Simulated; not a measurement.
**Ta4O: convergence and cost**

The task, for Ta4O: see how the smearing width on a coarse mesh moves the results, then test the ratio of density to wavefunction cutoff.

Method: DFT PBEsol, scalar-relativistic, plane waves, PAW.

1 further run of the same task is left out (set aside as unsound or not needed).

## (1) The system as given

The structure is tetragonal, space group P4/mmm (No. 123). Conventional cell: a = 3.257 Å, b = 3.257 Å, c = 7.409 Å, α = 90.00°, β = 90.00°, γ = 90.00°. Ta (site symmetry 4/mmm) is surrounded by 4 O at 2.30 Å. Ta (site symmetry 4mm) has 1 O at 2.10 Å as nearest neighbours. Ta (site symmetry 4/mmm) is surrounded by 8 Ta at 2.81 Å. Around O (site symmetry 4/mmm) lie 6 Ta at 2.10 to 2.30 Å.

Structure file:

```xyz
5
Lattice="3.2575 0.0000 0.0000 0.0000 3.2575 0.0000 0.0000 0.0000 7.4093" Properties=species:S:1:pos:R:3 pbc="T T T"
Ta    0.0000    0.0000    3.7047
Ta    1.6287    1.6287    5.8027
Ta    1.6287    1.6287    1.6067
Ta    0.0000    0.0000    0.0000
O     1.6287    1.6287    3.7047
```

The structure comes from the Materials Project (structure only); it is used as listed.

## (2) The base input

File input.yaml:

```yaml
crystal:
  lattice:
    - [3.257497, 0.0, 0.0]
    - [0.0, 3.257497, 0.0]
    - [0.0, 0.0, 7.409341]
  atoms:
    - { symbol: Ta, position: [0.0, 0.0, 0.5] }
    - { symbol: Ta, position: [0.5, 0.5, 0.783158] }
    - { symbol: Ta, position: [0.5, 0.5, 0.216842] }
    - { symbol: Ta, position: [0.0, 0.0, 0.0] }
    - { symbol: O, position: [0.5, 0.5, 0.5] }
basis:
  ecutwfc: 420
kpoints:
  mp_grid: { grid: [12, 12, 6] }
hamiltonian:
  xc: pbesol
scf:
  occupations: { method: gaussian, width: 0.1 }
output:
  forces: true
  stress: true
  eigenvalues: true
  populations: true
  write_density: true
  write_potential: true
  elf: true
  volumetric_format: npy
```


## (3) Smearing width on a coarse mesh: Gaussian 0.01 eV

Changes to input.yaml since step 2:

```diff
@@ -14,3 +14,3 @@
 kpoints:
-  mp_grid: { grid: [12, 12, 6] }
+  mp_grid: { grid: [6, 6, 3] }
 hamiltonian:
@@ -18,3 +18,3 @@
 scf:
-  occupations: { method: gaussian, width: 0.1 }
+  occupations: { method: gaussian, width: 0.01 }
 output:
@@ -23,6 +23 @@
   eigenvalues: true
-  populations: true
-  write_density: true
-  write_potential: true
-  elf: true
-  volumetric_format: npy
```

On the command line:

```sh
dft run input.yaml --threads 1 --pin off --max-ram 2560MiB --backend cpu --events-out ev --progress --plain --runs-dir out
```

The program printed, shortened:

```text
Warning: RAYON_NUM_THREADS=1 ignored (pool sized by the plan → 1); use --threads N
[...]
Pseudopotentials: kind: paw
Pseudopotential: Ta, paw, valence charge 13, recommended cutoff 420 eV (normal), Ta.paw
Pseudopotential: O, paw, valence charge 6, recommended cutoff 420 eV (normal), O.paw
Functional definition: PBEsol
[...]
Crystal: 5 atoms, lattice volume = 78.623 Å³
Basis set: ecut = 420 eV, 1569 PW (Γ), exchange–correlation on 48×48×100 points (8 copies of the dense FFT grid, shifted against one another)
Bands: 35, of which v1, the nominal top of the filled ones, is band 29 counted from 1 (28 counted from 0)
Symmetry: 16 space group operations
Space group: P4/mmm (ITA 123), of the structure as read, at distance tolerance 4.3e-5 Å
k-points: 20 of 108
[...]
SCF iter   1: F=—  HF=-39787.395415 eV  |F-HF|=—  |Δ(HF+E_count)|=         —  Δρ=1.48e-2  dr2=2.84e-1  ethr=1.77e-3  ⟨swp⟩=5.5  Hψ=2845  notcnv=0
[...]
SCF iter   6: F=-39787.347480 eV  HF=-39787.347480 eV  |F-HF|=5.20e-8  |Δ(HF+E_count)|=   8.56e-8  Δρ=9.39e-6  dr2=8.28e-8  ethr=1.72e-10  ⟨swp⟩=8.7  Hψ=3031  notcnv=0
[...]
SCF converged after 6 iterations
Free energy (F): -39787.347480 eV
[...]
E sigma→0 (E₀):  -39787.347480 eV
Fermi energy:    18.624593 eV
[...]
--- Forces (eV/Å), atoms counted from 1 ---
  atom   1  Ta    -0.00000000     0.00000000     0.00000000
  atom   2  Ta     0.00000000     0.00000000    -0.19320138
  atom   3  Ta     0.00000000     0.00000000     0.19320138
  atom   4  Ta    -0.00000000    -0.00000000     0.00000000
  atom   5  O      0.00000000    -0.00000000     0.00000000
[...]
--- Stress (GPa, compression-positive) ---
       -7.946300       0.000000       0.000000
        0.000000      -7.946300       0.000000
        0.000000       0.000000      -8.514841
  P = ⅓ Tr σ = -8.1358 GPa (-81.358 kbar)
--- Band table (eV; the first three rows and the last of 20) ---
[...]
```

Wall time 3.3 s (1 thread of Arm Neoverse V1, shared host); peak memory 0.34 GiB.

Result: -7957.4695 eV/atom at zero smearing, pressure -8.14 GPa, largest force 0.193 eV/Å and no gap on the mesh.

## (4) Smearing width on a coarse mesh set to Gaussian 0.05 eV

Changes to input.yaml since step 3:

```diff
@@ -18,3 +18,3 @@
 scf:
-  occupations: { method: gaussian, width: 0.01 }
+  occupations: { method: gaussian, width: 0.05 }
 output:
```

On the command line:

```sh
dft run input.yaml --threads 1 --pin off --max-ram 2560MiB --backend cpu --events-out ev --progress --plain --runs-dir out
```

The program printed, shortened:

```text
Warning: RAYON_NUM_THREADS=1 ignored (pool sized by the plan → 1); use --threads N
[...]
[... 4 set-up lines as earlier in the session ...]
[...]
Crystal: 5 atoms, lattice volume = 78.623 Å³
Basis set: ecut = 420 eV, 1569 PW (Γ), exchange–correlation on 48×48×100 points (8 copies of the dense FFT grid, shifted against one another)
Bands: 35, of which v1, the nominal top of the filled ones, is band 29 counted from 1 (28 counted from 0)
[... 2 set-up lines as earlier in the session ...]
k-points: 20 of 108
[...]
SCF iter   1: F=—  HF=-39787.398283 eV  |F-HF|=—  |Δ(HF+E_count)|=         —  Δρ=1.54e-2  dr2=3.62e-1  ethr=1.77e-3  ⟨swp⟩=4.9  Hψ=2796  notcnv=0
[...]
SCF iter   7: F=-39787.347716 eV  HF=-39787.347716 eV  |F-HF|=6.03e-9  |Δ(HF+E_count)|=   1.70e-8  Δρ=2.24e-6  dr2=7.47e-9  ethr=1.72e-10  ⟨swp⟩=9.1  Hψ=2707  notcnv=0
[...]
SCF converged after 7 iterations
Free energy (F): -39787.347716 eV
[...]
E sigma→0 (E₀):  -39787.347164 eV
Entropy (-TS):   -0.001102 eV (-0.220 meV/atom)
Fermi energy:    18.617759 eV
[...]
--- Forces (eV/Å), atoms counted from 1 ---
  atom   1  Ta    -0.00000000     0.00000000     0.00000000
  atom   2  Ta     0.00000000     0.00000000    -0.17820943
  atom   3  Ta     0.00000000     0.00000000     0.17820943
  atom   4  Ta    -0.00000000     0.00000000     0.00000000
  atom   5  O      0.00000000     0.00000000     0.00000000
[...]
--- Stress (GPa, compression-positive) ---
       -7.918769       0.000000       0.000000
        0.000000      -7.918769       0.000000
        0.000000       0.000000      -8.595273
  P = ⅓ Tr σ = -8.1443 GPa (-81.443 kbar)
--- Band table (eV; the first three rows and the last of 20) ---
[...]
```

Wall time 3.4 s (1 thread of Arm Neoverse V1, shared host); peak memory 0.33 GiB.

Read-out: -7957.4694 eV/atom at zero smearing, pressure -8.14 GPa, largest force 0.178 eV/Å and no gap on the mesh.

## (5) Smearing width on a coarse mesh: Gaussian 0.1 eV

Changes to input.yaml since step 4:

```diff
@@ -18,3 +18,3 @@
 scf:
-  occupations: { method: gaussian, width: 0.05 }
+  occupations: { method: gaussian, width: 0.1 }
 output:
```

On the command line:

```sh
dft run input.yaml --threads 1 --pin off --max-ram 2560MiB --backend cpu --events-out ev --progress --plain --runs-dir out
```

The program printed, shortened:

```text
Warning: RAYON_NUM_THREADS=1 ignored (pool sized by the plan → 1); use --threads N
[...]
[... 4 set-up lines as earlier in the session ...]
[...]
Crystal: 5 atoms, lattice volume = 78.623 Å³
Basis set: ecut = 420 eV, 1569 PW (Γ), exchange–correlation on 48×48×100 points (8 copies of the dense FFT grid, shifted against one another)
Bands: 35, of which v1, the nominal top of the filled ones, is band 29 counted from 1 (28 counted from 0)
[... 2 set-up lines as earlier in the session ...]
k-points: 20 of 108
[...]
SCF iter   1: F=—  HF=-39787.406052 eV  |F-HF|=—  |Δ(HF+E_count)|=         —  Δρ=1.58e-2  dr2=4.34e-1  ethr=1.77e-3  ⟨swp⟩=4.3  Hψ=2735  notcnv=0
[...]
SCF iter   7: F=-39787.350850 eV  HF=-39787.350850 eV  |F-HF|=1.08e-9  |Δ(HF+E_count)|=   7.34e-9  Δρ=1.98e-6  dr2=2.70e-9  ethr=1.32e-10  ⟨swp⟩=2.8  Hψ=2264  notcnv=0
[...]
SCF converged after 7 iterations
Free energy (F): -39787.350850 eV
[...]
E sigma→0 (E₀):  -39787.345310 eV
Entropy (-TS):   -0.011081 eV (-2.216 meV/atom)
Fermi energy:    18.608005 eV
[...]
--- Forces (eV/Å), atoms counted from 1 ---
  atom   1  Ta     0.00000000     0.00000000     0.00000000
  atom   2  Ta     0.00000000     0.00000000    -0.14078724
  atom   3  Ta     0.00000000     0.00000000     0.14078724
  atom   4  Ta    -0.00000000     0.00000000     0.00000000
  atom   5  O      0.00000000     0.00000000     0.00000000
[...]
--- Stress (GPa, compression-positive) ---
       -7.823010       0.000000       0.000000
        0.000000      -7.823010       0.000000
        0.000000       0.000000      -8.706992
  P = ⅓ Tr σ = -8.1177 GPa (-81.177 kbar)
--- Band table (eV; the first three rows and the last of 20) ---
[...]
```

Run time: 3.7 s. Hardware: 1 thread of Arm Neoverse V1, shared host; peak memory 0.34 GiB.

Read-out: -7957.4691 eV/atom at zero smearing, pressure -8.12 GPa, largest force 0.141 eV/Å and no gap on the mesh.

## (6) Smearing width on a coarse mesh: Gaussian 0.2 eV

Changes to input.yaml since step 5:

```diff
@@ -18,3 +18,3 @@
 scf:
-  occupations: { method: gaussian, width: 0.1 }
+  occupations: { method: gaussian, width: 0.2 }
 output:
```

On the command line:

```sh
dft run input.yaml --threads 1 --pin off --max-ram 2560MiB --backend cpu --events-out ev --progress --plain --runs-dir out
```

The program printed, shortened:

```text
Warning: RAYON_NUM_THREADS=1 ignored (pool sized by the plan → 1); use --threads N
[...]
[... 4 set-up lines as earlier in the session ...]
[...]
Crystal: 5 atoms, lattice volume = 78.623 Å³
Basis set: ecut = 420 eV, 1569 PW (Γ), exchange–correlation on 48×48×100 points (8 copies of the dense FFT grid, shifted against one another)
Bands: 35, of which v1, the nominal top of the filled ones, is band 29 counted from 1 (28 counted from 0)
[... 2 set-up lines as earlier in the session ...]
k-points: 20 of 108
[...]
SCF iter   1: F=—  HF=-39787.432314 eV  |F-HF|=—  |Δ(HF+E_count)|=         —  Δρ=1.63e-2  dr2=5.13e-1  ethr=1.77e-3  ⟨swp⟩=4.2  Hψ=2642  notcnv=0
[...]
SCF iter   7: F=-39787.371108 eV  HF=-39787.371108 eV  |F-HF|=6.62e-10  |Δ(HF+E_count)|=   4.45e-9  Δρ=1.95e-6  dr2=2.18e-9  ethr=1.72e-10  ⟨swp⟩=6.8  Hψ=2629  notcnv=0
[...]
SCF converged after 7 iterations
Free energy (F): -39787.371108 eV
[...]
E sigma→0 (E₀):  -39787.342778 eV
Entropy (-TS):   -0.056660 eV (-11.332 meV/atom)
Fermi energy:    18.607225 eV
[...]
--- Forces (eV/Å), atoms counted from 1 ---
  atom   1  Ta     0.00000000     0.00000000     0.00000000
  atom   2  Ta     0.00000000     0.00000000    -0.09952960
  atom   3  Ta     0.00000000     0.00000000     0.09952960
  atom   4  Ta    -0.00000000     0.00000000     0.00000000
  atom   5  O      0.00000000    -0.00000000     0.00000000
[...]
--- Stress (GPa, compression-positive) ---
       -7.743678       0.000000       0.000000
        0.000000      -7.743678       0.000000
        0.000000       0.000000      -8.547335
  P = ⅓ Tr σ = -8.0116 GPa (-80.116 kbar)
--- Band table (eV; the first three rows and the last of 20) ---
[...]
```

Run time: 3.2 s. Hardware: 1 thread of Arm Neoverse V1, shared host; peak memory 0.33 GiB.

Result: -7957.4686 eV/atom at zero smearing, pressure -8.01 GPa, largest force 0.100 eV/Å and no gap on the mesh.

(Part 1 of 2 ends here.)
